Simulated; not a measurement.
# ZrH2 (quintet): B3LYP, wB97M-V, HSE06 over a scan of the angle H2–Zr1–H3, def2-SVP, part 2 of 2

Gaussian basis; def2-SVP, all electrons in the functionals.

## (14) wB97M-V, 159.6°

The input, in.yaml:

```yaml
crystal:
  periodic: [false, false, false]
  atoms:
    - {symbol: Zr, position_ang: [-0.007538, 0.000000, 0.000000]}
    - {symbol: H, position_ang: [0.341107, 0.000000, -1.937684]}
    - {symbol: H, position_ang: [0.341107, 0.000000, 1.937684]}
basis:
  gaussian: {orbitals: def2-SVP}
magnetization: {spin_polarized: true, initial_magnetization: 4}
hamiltonian: {xc: {name: wB97M-V}}
output: {orbitals: {seedname: orbitals}}
```

The run is started by

```bash
$ dft run in.yaml --threads 1 --pin off --events-out ev --progress --plain --max-ram 2393MiB
```

Output, shortened:

```text
Functional definition: wB97M-V
  name "wB97M-V"
  cite "Mardirossian & Head-Gordon, J. Chem. Phys. 144, 214110 (2016) doi:10.1063/1.4952647"
  cite "Becke, J. Chem. Phys. 107, 8554 (1997) doi:10.1063/1.475007"
  cite "Vydrov & Van Voorhis, J. Chem. Phys. 133, 244103 (2010) doi:10.1063/1.3521275"
  # Of w^i u^j: cxij and so on, Table III.
[...]
  gx(w, u) = 1 - cx + cx01*u + cx10*w
  gss(w, u) = css00 + css04*u^4 + css10*w + css20*w^2 + css43*w^4*u^3
  gos(w, u) = cos00 + cos10*w + (cos20 + cos21*u)*w^2 + (cos60 + cos61*u)*w^6
[...]
      + integral(e_c_pw_mod_opposite_spin*gos(b97_w_opposite, b97_u_opposite)) + vv10(b, c)
423 factors; their error is unknown
128 factors; integrals over basis functions are off by at most 7.1e-5 eV
[...]
mean field -1302.97851615 eV, -47.8835772779 hartree, gradient 3.8e-6 eV, S^2 6.013362; 10 other end points of the search recorded, 0 dependent functions left out
reference -1302.97856829 eV, -47.8835791941 hartree; 9, 5 occupied and 32, 36 virtual orbitals, 423 factors
Total energy: -1302.97856829 eV, -47.8835791941 hartree
```

Wall time 2.3 min (1 thread of Intel Xeon 6975P-C, shared host); peak memory 0.26 GiB.

From the report: ⟨S²⟩ of the determinant 6.013 (pure quintet: 6.00).

## (15) wB97M-V, 180.0°

The input, in.yaml:

```yaml
crystal:
  periodic: [false, false, false]
  atoms:
    - {symbol: Zr, position_ang: [0.000000, 0.000000, 0.000000]}
    - {symbol: H, position_ang: [0.000000, 0.000000, -1.968800]}
    - {symbol: H, position_ang: [0.000000, 0.000000, 1.968800]}
basis:
  gaussian: {orbitals: def2-SVP}
magnetization: {spin_polarized: true, initial_magnetization: 4}
hamiltonian: {xc: {name: wB97M-V}}
output: {forces: true, orbitals: {seedname: orbitals}}
```

Same command.

Output, shortened:

```text
Functional definition: wB97M-V
  name "wB97M-V"
  cite "Mardirossian & Head-Gordon, J. Chem. Phys. 144, 214110 (2016) doi:10.1063/1.4952647"
  cite "Becke, J. Chem. Phys. 107, 8554 (1997) doi:10.1063/1.475007"
  cite "Vydrov & Van Voorhis, J. Chem. Phys. 133, 244103 (2010) doi:10.1063/1.3521275"
  # Of w^i u^j: cxij and so on, Table III.
[...]
  gx(w, u) = 1 - cx + cx01*u + cx10*w
  gss(w, u) = css00 + css04*u^4 + css10*w + css20*w^2 + css43*w^4*u^3
  gos(w, u) = cos00 + cos10*w + (cos20 + cos21*u)*w^2 + (cos60 + cos61*u)*w^6
[...]
      + integral(e_c_pw_mod_opposite_spin*gos(b97_w_opposite, b97_u_opposite)) + vv10(b, c)
436 factors; integrals over basis functions are off by at most 1.5e-3 eV
128 factors; integrals over basis functions are off by at most 7.1e-5 eV
[...]
mean field -1303.05479329 eV, -47.8863804110 hartree, gradient 8.8e-7 eV, S^2 6.012551; 6 other end points of the search recorded, 0 dependent functions left out
[...]
reference -1303.05484485 eV, -47.8863823058 hartree; 9, 5 occupied and 32, 36 virtual orbitals, 436 factors
Total energy: -1303.05484485 eV, -47.8863823058 hartree
Atom 0 at     0.000000     0.000000     0.000000 Å, force    -0.000000     0.000000     0.000000 eV/Å
Atom 1 at     0.000000     0.000000    -1.968800 Å, force    -0.000000     0.000000    -0.015301 eV/Å
Atom 2 at     0.000000     0.000000     1.968800 Å, force     0.000000    -0.000000     0.015301 eV/Å
Dipole moment:    -0.000000    -0.000000     0.000000 e Å
```

Run time: 13 s. Hardware: 1 thread of Intel Xeon 6975P-C, shared host; peak memory 0.25 GiB.

From the report: ⟨S²⟩ of the determinant 6.013 (pure quintet: 6.00).

## (16) HSE06, 66.3°

The input, in.yaml:

```yaml
crystal:
  periodic: [false, false, false]
  atoms:
    - {symbol: Zr, position_ang: [-0.035638, 0.000000, 0.000000]}
    - {symbol: H, position_ang: [1.612724, 0.000000, -1.076604]}
    - {symbol: H, position_ang: [1.612724, 0.000000, 1.076604]}
basis:
  gaussian: {orbitals: def2-SVP}
magnetization: {spin_polarized: true, initial_magnetization: 4}
hamiltonian: {xc: {name: HSE06}}
```

Launched as before.

Output, shortened:

```text
Functional definition: HSE06
  name "HSE06"
  cite "Heyd, Scuseria & Ernzerhof, J. Chem. Phys. 118, 8207 (2003) doi:10.1063/1.1564060"
  cite "Krukau, Vydrov, Izmaylov & Scuseria, J. Chem. Phys. 125, 224106 (2006) doi:10.1063/1.2404663"
  cite "Heyd & Scuseria, J. Chem. Phys. 120, 7274 (2004) doi:10.1063/1.1668634"
  cite "Ernzerhof & Perdew, J. Chem. Phys. 109, 3313 (1998) doi:10.1063/1.476928"
  cite "Perdew, Burke & Ernzerhof, Phys. Rev. Lett. 77, 3865 (1996) doi:10.1103/PhysRevLett.77.3865"
  parent pbe
[...]
  # The whole range is PBE's own exchange, as in plane waves. The composition of these papers is wPBEh.
[...]
436 factors; integrals over basis functions are off by at most 8.8e-4 eV
45 factors; integrals over basis functions are off by at most 6.1e-5 eV
[...]
mean field -1305.66824837 eV, -47.9824231139 hartree, gradient 4.7e-6 eV, S^2 6.005854; 3 other end points of the search recorded, 0 dependent functions left out
reference -1305.66829791 eV, -47.9824249344 hartree; 9, 5 occupied and 32, 36 virtual orbitals, 436 factors
Total energy: -1305.66829791 eV, -47.9824249344 hartree
```

It took 1.9 s on 1 thread of Intel Xeon 6975P-C, shared host.

From the report: ⟨S²⟩ of the determinant 6.006 (pure quintet: 6.00).

## (17) HSE06, 87.0°

The input, in.yaml:

```yaml
crystal:
  periodic: [false, false, false]
  atoms:
    - {symbol: Zr, position_ang: [-0.030876, 0.000000, 0.000000]}
    - {symbol: H, position_ang: [1.397241, 0.000000, -1.355232]}
    - {symbol: H, position_ang: [1.397241, 0.000000, 1.355232]}
basis:
  gaussian: {orbitals: def2-SVP}
magnetization: {spin_polarized: true, initial_magnetization: 4}
hamiltonian: {xc: {name: HSE06}}
```

Launched as before.

Output, shortened:

```text
Functional definition: HSE06
  name "HSE06"
  cite "Heyd, Scuseria & Ernzerhof, J. Chem. Phys. 118, 8207 (2003) doi:10.1063/1.1564060"
  cite "Krukau, Vydrov, Izmaylov & Scuseria, J. Chem. Phys. 125, 224106 (2006) doi:10.1063/1.2404663"
  cite "Heyd & Scuseria, J. Chem. Phys. 120, 7274 (2004) doi:10.1063/1.1668634"
  cite "Ernzerhof & Perdew, J. Chem. Phys. 109, 3313 (1998) doi:10.1063/1.476928"
  cite "Perdew, Burke & Ernzerhof, Phys. Rev. Lett. 77, 3865 (1996) doi:10.1103/PhysRevLett.77.3865"
  parent pbe
[...]
  # The whole range is PBE's own exchange, as in plane waves. The composition of these papers is wPBEh.
[...]
436 factors; integrals over basis functions are off by at most 9.2e-4 eV
45 factors; integrals over basis functions are off by at most 5.7e-5 eV
[...]
mean field -1305.22409703 eV, -47.9661008533 hartree, gradient 6.3e-6 eV, S^2 6.005819; 11 other end points of the search recorded, 0 dependent functions left out
reference -1305.22414865 eV, -47.9661027503 hartree; 9, 5 occupied and 32, 36 virtual orbitals, 436 factors
Total energy: -1305.22414865 eV, -47.9661027503 hartree
```

Run time: 7 s. Hardware: 1 thread of Intel Xeon 6975P-C, shared host.

From the report: ⟨S²⟩ of the determinant 6.006 (pure quintet: 6.00).

## (18) HSE06, 107.4°

The input, in.yaml:

```yaml
crystal:
  periodic: [false, false, false]
  atoms:
    - {symbol: Zr, position_ang: [-0.025200, 0.000000, 0.000000]}
    - {symbol: H, position_ang: [1.140356, 0.000000, -1.586712]}
    - {symbol: H, position_ang: [1.140356, 0.000000, 1.586712]}
basis:
  gaussian: {orbitals: def2-SVP}
magnetization: {spin_polarized: true, initial_magnetization: 4}
hamiltonian: {xc: {name: HSE06}}
```

Same command.

Output, shortened:

```text
Functional definition: HSE06
  name "HSE06"
  cite "Heyd, Scuseria & Ernzerhof, J. Chem. Phys. 118, 8207 (2003) doi:10.1063/1.1564060"
  cite "Krukau, Vydrov, Izmaylov & Scuseria, J. Chem. Phys. 125, 224106 (2006) doi:10.1063/1.2404663"
  cite "Heyd & Scuseria, J. Chem. Phys. 120, 7274 (2004) doi:10.1063/1.1668634"
  cite "Ernzerhof & Perdew, J. Chem. Phys. 109, 3313 (1998) doi:10.1063/1.476928"
  cite "Perdew, Burke & Ernzerhof, Phys. Rev. Lett. 77, 3865 (1996) doi:10.1103/PhysRevLett.77.3865"
  parent pbe
[...]
  # The whole range is PBE's own exchange, as in plane waves. The composition of these papers is wPBEh.
[...]
436 factors; integrals over basis functions are off by at most 1.1e-3 eV
45 factors; integrals over basis functions are off by at most 5.9e-5 eV
[...]
mean field -1305.22479051 eV, -47.9661263382 hartree, gradient 5.1e-6 eV, S^2 6.007749; 6 other end points of the search recorded, 0 dependent functions left out
reference -1305.22484272 eV, -47.9661282567 hartree; 9, 5 occupied and 32, 36 virtual orbitals, 436 factors
Total energy: -1305.22484272 eV, -47.9661282567 hartree
```

Run time: 3.4 s. Hardware: 1 thread of Intel Xeon 6975P-C, shared host.

From the report: ⟨S²⟩ of the determinant 6.008 (pure quintet: 6.00).

## (19) HSE06, 125.8°

The input, in.yaml:

```yaml
crystal:
  periodic: [false, false, false]
  atoms:
    - {symbol: Zr, position_ang: [-0.019391, 0.000000, 0.000000]}
    - {symbol: H, position_ang: [0.877486, 0.000000, -1.752651]}
    - {symbol: H, position_ang: [0.877486, 0.000000, 1.752651]}
basis:
  gaussian: {orbitals: def2-SVP}
magnetization: {spin_polarized: true, initial_magnetization: 4}
hamiltonian: {xc: {name: HSE06}}
```

Launched as before.

Output, shortened:

```text
Functional definition: HSE06
  name "HSE06"
  cite "Heyd, Scuseria & Ernzerhof, J. Chem. Phys. 118, 8207 (2003) doi:10.1063/1.1564060"
  cite "Krukau, Vydrov, Izmaylov & Scuseria, J. Chem. Phys. 125, 224106 (2006) doi:10.1063/1.2404663"
  cite "Heyd & Scuseria, J. Chem. Phys. 120, 7274 (2004) doi:10.1063/1.1668634"
  cite "Ernzerhof & Perdew, J. Chem. Phys. 109, 3313 (1998) doi:10.1063/1.476928"
  cite "Perdew, Burke & Ernzerhof, Phys. Rev. Lett. 77, 3865 (1996) doi:10.1103/PhysRevLett.77.3865"
  parent pbe
[...]
  # The whole range is PBE's own exchange, as in plane waves. The composition of these papers is wPBEh.
[...]
436 factors; integrals over basis functions are off by at most 9.9e-4 eV
45 factors; integrals over basis functions are off by at most 6.5e-5 eV
[...]
mean field -1305.38504934 eV, -47.9720157416 hartree, gradient 7.7e-6 eV, S^2 6.008986; 6 other end points of the search recorded, 0 dependent functions left out
reference -1305.38510195 eV, -47.9720176747 hartree; 9, 5 occupied and 32, 36 virtual orbitals, 436 factors
Total energy: -1305.38510195 eV, -47.9720176747 hartree
```

Run time: 4.2 s. Hardware: 1 thread of Intel Xeon 6975P-C, shared host.

From the report: ⟨S²⟩ of the determinant 6.009 (pure quintet: 6.00).

## (20) HSE06, 138.4°

The input, in.yaml:

```yaml
crystal:
  periodic: [false, false, false]
  atoms:
    - {symbol: Zr, position_ang: [-0.015116, 0.000000, 0.000000]}
    - {symbol: H, position_ang: [0.684019, 0.000000, -1.840485]}
    - {symbol: H, position_ang: [0.684019, 0.000000, 1.840485]}
basis:
  gaussian: {orbitals: def2-SVP}
magnetization: {spin_polarized: true, initial_magnetization: 4}
hamiltonian: {xc: {name: HSE06}}
```

Launched as before.

Output, shortened:

```text
Functional definition: HSE06
  name "HSE06"
  cite "Heyd, Scuseria & Ernzerhof, J. Chem. Phys. 118, 8207 (2003) doi:10.1063/1.1564060"
  cite "Krukau, Vydrov, Izmaylov & Scuseria, J. Chem. Phys. 125, 224106 (2006) doi:10.1063/1.2404663"
  cite "Heyd & Scuseria, J. Chem. Phys. 120, 7274 (2004) doi:10.1063/1.1668634"
  cite "Ernzerhof & Perdew, J. Chem. Phys. 109, 3313 (1998) doi:10.1063/1.476928"
  cite "Perdew, Burke & Ernzerhof, Phys. Rev. Lett. 77, 3865 (1996) doi:10.1103/PhysRevLett.77.3865"
  parent pbe
[...]
  # The whole range is PBE's own exchange, as in plane waves. The composition of these papers is wPBEh.
[...]
436 factors; integrals over basis functions are off by at most 1.0e-3 eV
45 factors; integrals over basis functions are off by at most 6.9e-5 eV
[...]
mean field -1305.49751759 eV, -47.9761488733 hartree, gradient 5.9e-6 eV, S^2 6.008976; 6 other end points of the search recorded, 0 dependent functions left out
reference -1305.49757134 eV, -47.9761508488 hartree; 9, 5 occupied and 32, 36 virtual orbitals, 436 factors
Total energy: -1305.49757134 eV, -47.9761508488 hartree
```

Run time: 5.5 s. Hardware: 1 thread of Intel Xeon 6975P-C, shared host.

From the report: ⟨S²⟩ of the determinant 6.009 (pure quintet: 6.00).

## (21) HSE06, 159.6°

The input, in.yaml:

```yaml
crystal:
  periodic: [false, false, false]
  atoms:
    - {symbol: Zr, position_ang: [-0.007538, 0.000000, 0.000000]}
    - {symbol: H, position_ang: [0.341107, 0.000000, -1.937684]}
    - {symbol: H, position_ang: [0.341107, 0.000000, 1.937684]}
basis:
  gaussian: {orbitals: def2-SVP}
magnetization: {spin_polarized: true, initial_magnetization: 4}
hamiltonian: {xc: {name: HSE06}}
```

Launched as before.

Output, shortened:

```text
Functional definition: HSE06
  name "HSE06"
  cite "Heyd, Scuseria & Ernzerhof, J. Chem. Phys. 118, 8207 (2003) doi:10.1063/1.1564060"
  cite "Krukau, Vydrov, Izmaylov & Scuseria, J. Chem. Phys. 125, 224106 (2006) doi:10.1063/1.2404663"
  cite "Heyd & Scuseria, J. Chem. Phys. 120, 7274 (2004) doi:10.1063/1.1668634"
  cite "Ernzerhof & Perdew, J. Chem. Phys. 109, 3313 (1998) doi:10.1063/1.476928"
  cite "Perdew, Burke & Ernzerhof, Phys. Rev. Lett. 77, 3865 (1996) doi:10.1103/PhysRevLett.77.3865"
  parent pbe
[...]
  # The whole range is PBE's own exchange, as in plane waves. The composition of these papers is wPBEh.
[...]
436 factors; integrals over basis functions are off by at most 1.3e-3 eV
45 factors; integrals over basis functions are off by at most 7.4e-5 eV
[...]
mean field -1305.66647976 eV, -47.9823581186 hartree, gradient 4.1e-6 eV, S^2 6.007739; 20 other end points of the search recorded, 0 dependent functions left out
reference -1305.66653633 eV, -47.9823601976 hartree; 9, 5 occupied and 32, 36 virtual orbitals, 436 factors
Total energy: -1305.66653633 eV, -47.9823601976 hartree
```

Wall time 21 s (1 thread of Intel Xeon 6975P-C, shared host).

From the report: ⟨S²⟩ of the determinant 6.008 (pure quintet: 6.00).

## (22) HSE06, 180.0°

The input, in.yaml:

```yaml
crystal:
  periodic: [false, false, false]
  atoms:
    - {symbol: Zr, position_ang: [0.000000, 0.000000, 0.000000]}
    - {symbol: H, position_ang: [0.000000, 0.000000, -1.968800]}
    - {symbol: H, position_ang: [0.000000, 0.000000, 1.968800]}
basis:
  gaussian: {orbitals: def2-SVP}
magnetization: {spin_polarized: true, initial_magnetization: 4}
hamiltonian: {xc: {name: HSE06}}
```

Same command.

Output, shortened:

```text
Functional definition: HSE06
  name "HSE06"
  cite "Heyd, Scuseria & Ernzerhof, J. Chem. Phys. 118, 8207 (2003) doi:10.1063/1.1564060"
  cite "Krukau, Vydrov, Izmaylov & Scuseria, J. Chem. Phys. 125, 224106 (2006) doi:10.1063/1.2404663"
  cite "Heyd & Scuseria, J. Chem. Phys. 120, 7274 (2004) doi:10.1063/1.1668634"
  cite "Ernzerhof & Perdew, J. Chem. Phys. 109, 3313 (1998) doi:10.1063/1.476928"
  cite "Perdew, Burke & Ernzerhof, Phys. Rev. Lett. 77, 3865 (1996) doi:10.1103/PhysRevLett.77.3865"
  parent pbe
[...]
  # The whole range is PBE's own exchange, as in plane waves. The composition of these papers is wPBEh.
[...]
436 factors; integrals over basis functions are off by at most 1.5e-3 eV
45 factors; integrals over basis functions are off by at most 7.6e-5 eV
[...]
mean field -1305.75202828 eV, -47.9855019687 hartree, gradient 7.7e-6 eV, S^2 6.007184; 11 other end points of the search recorded, 0 dependent functions left out
reference -1305.75208521 eV, -47.9855040611 hartree; 9, 5 occupied and 32, 36 virtual orbitals, 436 factors
Total energy: -1305.75208521 eV, -47.9855040611 hartree
```

Run time: 6 s. Hardware: 1 thread of Intel Xeon 6975P-C, shared host.

From the report: ⟨S²⟩ of the determinant 6.007 (pure quintet: 6.00).

## (23) Against the wave-function levels

The yardstick is full CI for this spin, exact in this basis with these frozen cores. It comes from earlier runs at the same points. Energies in eV, counted from 180.0°; blanks weren't run or aren't comparable.

| level | 66.3° | 87.0° | 107.4° | 125.8° | 138.4° | 159.6° | 180.0° |
| --- | --- | --- | --- | --- | --- | --- | --- |
| FCI | -0.048 | 0.370 | 0.390 | 0.274 | 0.180 | 0.056 | 0.000 |
| B3LYP | 0.144 | 0.569 | 0.528 | 0.370 | 0.260 | 0.083 | 0.000 |
| wB97M-V | -0.140 | 0.283 | 0.361 | 0.293 | 0.218 | 0.076 | 0.000 |
| HSE06 | 0.084 | 0.528 | 0.527 | 0.367 | 0.255 | 0.086 | 0.000 |

Largest miss and mean time a point (FCI took 9.8 min a point; shared hosts):

| level | largest miss (eV) | where | time a point |
| --- | --- | --- | --- |
| B3LYP | +0.198 | 87.0° | 7.1 s |
| wB97M-V | -0.092 | 66.3° | 41 s |
| HSE06 | +0.158 | 87.0° | 7 s |

## (24) Summary of results

This closing draws on all 2 parts.

| quantity | value |
| --- | --- |
| span of the FCI curve | 0.438 eV |
| largest miss, B3LYP | +0.198 eV (87.0°) |
| largest miss, wB97M-V | -0.092 eV (66.3°) |
| largest miss, HSE06 | +0.158 eV (87.0°) |

What this shows: Of the functionals, wB97M-V keep the smallest largest miss at the points compared (at most 0.092 eV) and B3LYP strays most (0.198 eV, at 87.0°). Functionals and the yardstick converge differently with the basis, so part of each miss in def2-SVP is the basis.
